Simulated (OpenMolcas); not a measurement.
# Nb⁴⁺ among point charges: CASSCF and CASPT2 levels and susceptibility

How does a field of 5 point charges split the states of Nb⁴⁺, and what χT follows?

Method: state-averaged CASSCF and CASPT2, spin-orbit coupling by RASSI with atomic mean-field integrals. Code: OpenMolcas 26.06.

## 1. The atom as given

| Property | Result |
| --- | --- |
| Species | Nb⁴⁺ (niobium, Z = 41, 37 electrons) |
| Basis | ANO-RCC-VDZP [6s5p3d1f], 43 functions |
| Scalar Hamiltonian | DKH2, point nucleus |
| Inactive shells | 1s 2s 2p 3s 3p 3d 4s 4p |
| Active space | 1 electron in 5 orbitals (4d) |
| Some configurations of this space | 4d |
| Orbitals | optimised for each spin and parity, averaged over all roots |

The outer shells:

4d
```
4d [↑ ][  ][  ][  ][  ]
```

The ion sits among 5 point charges of -1 e arranged as a trigonal bipyramid (D3h), 2.01 Å from the ion, with the axial distance 2.070 Å.

The work runs as a chain of OpenMolcas steps in one folder; each step below is one input file. Labels, J, g values, rates, χT and fits are worked out afterwards by a script from the matrices that RASSI stores.

## 2. GATEWAY and SEWARD: basis and integrals

The input, a.inp:

```
&GATEWAY
Coord
1

Nb 0.0 0.0 0.0
Basis=ANO-RCC-VDZP
Group=NoSym
NoMove
AngMom=0.0 0.0 0.0
AMFI
XField
5 Angstrom 0
2.010000 0.000000 0.000000 -1.000000
-1.005000 1.740711 0.000000 -1.000000
-1.005000 -1.740711 0.000000 -1.000000
0.000000 0.000000 2.070300 -1.000000
0.000000 0.000000 -2.070300 -1.000000
&SEWARD
```

Command:

```console
> OMP_NUM_THREADS=1 MOLCAS_MEM=1689 MOLCAS_PROJECT=a pymolcas a.inp > a.log
```

Log:

```text
Basis set label: NB.ANO-RCC...6S5P3D1F.

      Electronic valence basis set:
      ------------------
      Associated Effective Charge  41.000000 au
      Associated Actual Charge     41.000000 au
      Nuclear Model: Point charge

      Shell  nPrim  nBasis  Cartesian Spherical Contaminant
         s      21       6        X
         p      18       5        X
         d      13       3                 X
         f       6       1                 X
                  Relativistic Douglas-Kroll-Hess integrals:
                    - DKH order of Hamiltonian: 2
                    - DKH order of Properties : 0
                  Atomic mean-field integrals
```

## 3. Reference wave functions, doublets, 5 roots

The input, a.inp:

```
&RASSCF
FileOrb=start.orb
Symmetry=1
Spin=2
nActEl=1 0 0
Inactive=18
Ras2=5
CIRoot=5 5 1
SDav=5
CIMx=300
Iter=120 100
PrWF=0.3
OrbListing=Nothing
MaxOrb=0
>>> COPY $Project.JobIph JOB001
```

start.orb holds the contracted functions of the basis, ordered by shell, or the orbitals of the step before.

Log, cut to the lines that bear on the results:

```text
[...]
      Number of active orbitals                  5
[...]
      Spin quantum number                      0.5
[...]
      Active orbitals                            5
[...]
      Number of CSFs                             5
      Number of root(s) required                 5
[...]
      Convergence after  7 iterations
[...]
      Natural orbitals and occupation numbers for root  1
      sym 1:   0.000000   1.000000  -0.000000   0.000000   0.000000
      Natural orbitals and occupation numbers for root  2
      sym 1:   0.000000   1.000000   0.000000  -0.000000   0.000000
      Natural orbitals and occupation numbers for root  3
      sym 1:   0.000000  -0.000000   0.000000   0.000000   1.000000
::    RASSCF root number  1 Total energy:  -3819.06769642
::    RASSCF root number  2 Total energy:  -3819.06769642
::    RASSCF root number  3 Total energy:  -3819.06277080
::    RASSCF root number  4 Total energy:  -3819.06277080
::    RASSCF root number  5 Total energy:  -3819.03910077
```

## 4. RASSI: spin-orbit coupling between the states

The input, a.inp:

```
&RASSI
NrOfJobIphs=1 5
1 2 3 4 5
IphNames
JOB001
EJob
SpinOrbit
DIPRint=1.0
SOCoupling=1000.0
Subsets=2
Property=9
'ANGMOM' 1 'ANGMOM' 2 'ANGMOM' 3 'MLTPL  1' 1 'MLTPL  1' 2 'MLTPL  1' 3
'AMFI' 1 'AMFI' 2 'AMFI' 3
SOProperty=3
'ANGMOM' 1 'ANGMOM' 2 'ANGMOM' 3
```

Command:

```console
> OMP_NUM_THREADS=1 MOLCAS_MEM=1689 MOLCAS_PROJECT=a pymolcas a.inp > a.log
```

Log, cut to the lines that bear on the results:

```text
SPIN-FREE ENERGIES:
  (Shifted by EMIN (a.u.) =      -3819.0676964234)
 SF State       Relative EMIN(au)   Rel lowest level(eV)    D:o, cm**(-1)      L_eff
     1             0.0000000000        0.0000000000              0.0000         2.0
     2             0.0000000000        0.0000000000              0.0000         2.0
     3             0.0049256200        0.1340329470           1081.0486         2.0
     4             0.0049256214        0.1340329851           1081.0489         2.0
     5             0.0285956574        0.7781274772           6276.0214         2.0
     Dipole printing threshold changed to   1.00000000E+00
[...]
Eigenvalues of complex Hamiltonian:
   -----------------------------------
  (Shifted by EMIN (a.u.) =      -3819.0676964234)
 SO State       Relative EMIN(au)   Rel lowest level(eV)    D:o, cm**(-1)     J-value
     1            -0.0021771355        0.0000000000              0.0000         1.8
     2            -0.0021771355        0.0000000000              0.0000         1.8
     3            -0.0016330522        0.0148052623            119.4125         1.0
     4            -0.0016330522        0.0148052623            119.4125         1.0
     5             0.0049282095        0.1933462884           1559.4430         2.0
     6             0.0049282095        0.1933462884           1559.4430         2.0
     7             0.0081878647        0.2820460230           2274.8546         1.2
     8             0.0081878647        0.2820460230           2274.8546         1.2
     9             0.0291410121        0.8522102126           6873.5389         2.2
    10             0.0291410121        0.8522102126           6873.5389         2.2
Weights of the five most important spin-orbit-free states for each spin-orbit state.
[...]
```

These steps: 1.6 s of run time, 1 thread, shared host.

Spin-free states, with their symmetry labels:

```
state  degeneracy  E (cm-1)  free-ion L (%)
   2E           2         0         D (100)
   2E           2      1081         D (100)
  2A1           1      6276         D (100)
```

With spin-orbit coupling:

| E (cm-1) | Degeneracy | Label | 2S+1 | g |
| --- | --- | --- | --- | --- |
| 0.0 | 2 | E1/2 | 2 | 0.03 0.60 0.60 |
| 119.4 | 2 | E3/2 | 2 | 0.00 0.00 3.00 |
| 1559 | 2 | E3/2 | 2 | 0.00 0.00 2.99 |
| 2275 | 2 | E1/2 | 2 | 0.00 0.00 5.98 |
| 6874 | 2 | E1/2 | 2 | 1.97 2.61 2.61 |

Labels of spin-orbit levels are those of the rotation subgroup (D3 for D3h). Principal g values are given for doublets only; a zero marks a field direction without first-order Zeeman splitting.

Powder χT (cm³ K/mol): 0.02 at 2 K, 0.03 at 5 K, 0.03 at 10 K, 0.03 at 20 K, 0.05 at 50 K, 0.10 at 100 K, 0.14 at 150 K, 0.17 at 200 K, 0.19 at 250 K, 0.21 at 300 K.

Orbitals of the lowest block (energies include the constant potential of the surroundings):

```
shell     space  energy (hartree)  mean occupation  ⟨r²⟩ (bohr²)
   1s  inactive         -701.6855            2.000       0.00172
   2s  inactive         -101.2730            2.000        0.0292
   2p  inactive          -90.2887            6.000        0.0231
   3s  inactive          -18.4429            2.000         0.222
   3p  inactive          -14.7425            6.000         0.228
   3d  inactive           -8.6717           10.000         0.224
   4s  inactive           -3.0357            2.000          1.50
   4p  inactive           -1.9215            6.000          1.80
   4d      RAS2                              1.000          3.19
```

## 5. CASPT2: IPEA 0.25, imaginary shift 0.1 (closed shells correlated: 4s 4p)

The input, a.inp:

```
>>> COPY JOB001 $Project.JobIph
&CASPT2
Multistate=5 1 2 3 4 5
NoMult
Frozen=14
IPEA=0.25
Imaginary=0.1
MaxIter=60
WThr=0.0 0.3 0.05
PrWF=0.5
NoMix
```

Log:

```text
Orbital specifications:
      -----------------------

      Symmetry species                           1
                                                 a
      Frozen orbitals                           14
      Inactive orbitals                          4
      Active orbitals                            5
      Secondary orbitals                        20
      Deleted orbitals                           0
      Number of basis functions                 43
Type of calculation                        SS-CASPT2
      Fock operator                              state-specific
      IPEA shift                                 0.25
      Real shift                                 0.00
      Imaginary shift                            0.10
      The input orbitals will be transformed to quasi-canonical
Reference energy:       -3819.0676964234
      E2 (Non-variational):      -0.1500346328
      Shift correction:          -0.0000864004
      E2 (Variational):          -0.1501210332
      Total energy:           -3819.2178174566
      Residual norm:              0.0000001159
      Reference weight:           0.96613
      Contributions to the CASPT2 correlation energy
      Active & Virtual Only:          0.0000000000
      One Inactive Excited:          -0.0322443692
      Two Inactive Excited:          -0.1177902636
Reference energy:       -3819.0676964233
      E2 (Non-variational):      -0.1500343259
      Shift correction:          -0.0000863985
      E2 (Variational):          -0.1501207244
      Total energy:           -3819.2178171477
      Residual norm:              0.0000001187
      Reference weight:           0.96613
      Contributions to the CASPT2 correlation energy
      Active & Virtual Only:          0.0000000000
      One Inactive Excited:          -0.0322440308
      Two Inactive Excited:          -0.1177902951
::    CASPT2 Root  1     Total energy:  -3819.21781746
::    CASPT2 Root  2     Total energy:  -3819.21781715
::    CASPT2 Root  3     Total energy:  -3819.21347882
::    CASPT2 Root  4     Total energy:  -3819.21289916
::    CASPT2 Root  5     Total energy:  -3819.18922627
```

This run took 0.62 s in all on 1 thread, shared host.

SS-CASPT2: lowest energy less the reference's lowest, -0.1501 hartree; reference weights 0.966.

States without spin-orbit coupling:

```csv
state,degeneracy,E (cm-1),free-ion L (%)
2E,2,0,D (100)
2E,2,1016,D (100)
2A1,1,6275,D (100)
```

With spin-orbit coupling:

```tsv
E (cm-1)	Degeneracy	Label	2S+1	g
0	2	E1/2	2	0.03 0.61 0.61
86	2	E3/2	2	0.00 0.00 2.95
1530	2	E3/2	2	0.00 0.00 3.03
2210	2	E1/2	2	0.00 0.00 5.98
6870	2	E1/2	2	1.97 2.61 2.61
```

Powder χT (cm³ K/mol): 0.02 at 2 K, 0.03 at 5 K, 0.03 at 10 K, 0.03 at 20 K, 0.07 at 50 K, 0.12 at 100 K, 0.15 at 150 K, 0.18 at 200 K, 0.20 at 250 K, 0.21 at 300 K.

## 6. The methods side by side

A. CASSCF
B. SS-CASPT2, IPEA 0.25, imaginary shift 0.1 (closed shells correlated: 4s 4p)

```csv
method,ground state,first state of that spin (cm-1),first gap with spin-orbit (cm-1),χT at 300 K
A,2E,2E 1081,119.4,0.21
B,2E,2E 1016,86.2,0.21
```

## 7. Results

| quantity | value |
| --- | --- |
| method | SS-CASPT2, IPEA 0.25, imaginary shift 0.1 (closed shells correlated: 4s 4p) |
| spin-free ground state | 2E, 2-fold in its orbital part |
| first state of the same spin within the active space | 2E at 1020 cm⁻¹ |
| lowest level | 2-fold E1/2, g = 0.03, 0.61, 0.61 |
| next level | 86.2 cm⁻¹ |
| χT at 300 K | 0.21 cm³ K/mol |
| effective moment at 300 K | 1.30 μB |

Cost by method:

```csv
method,time of its own steps,time with the reference
A. CASSCF,1.6 s,1.6 s
"B. SS-CASPT2, IPEA 0.25, imaginary shift 0.1, +4s 4p",0.62 s,2.2 s
```

Times are of one thread on a shared host.

What this shows: The spin-free ground state (2E) comes to 100 % from free-ion D terms and keeps the highest spin of the shell. χT at 300 K is 0.21, against 0.38 cm³ K/mol for the spin alone, so orbital moment lowers it. CASPT2 does not keep the components of a term degenerate, and the means are used. The field of point charges can differ much from that of real complexes. Point charges carry no covalency, so the field is a model and not that of real ligands.
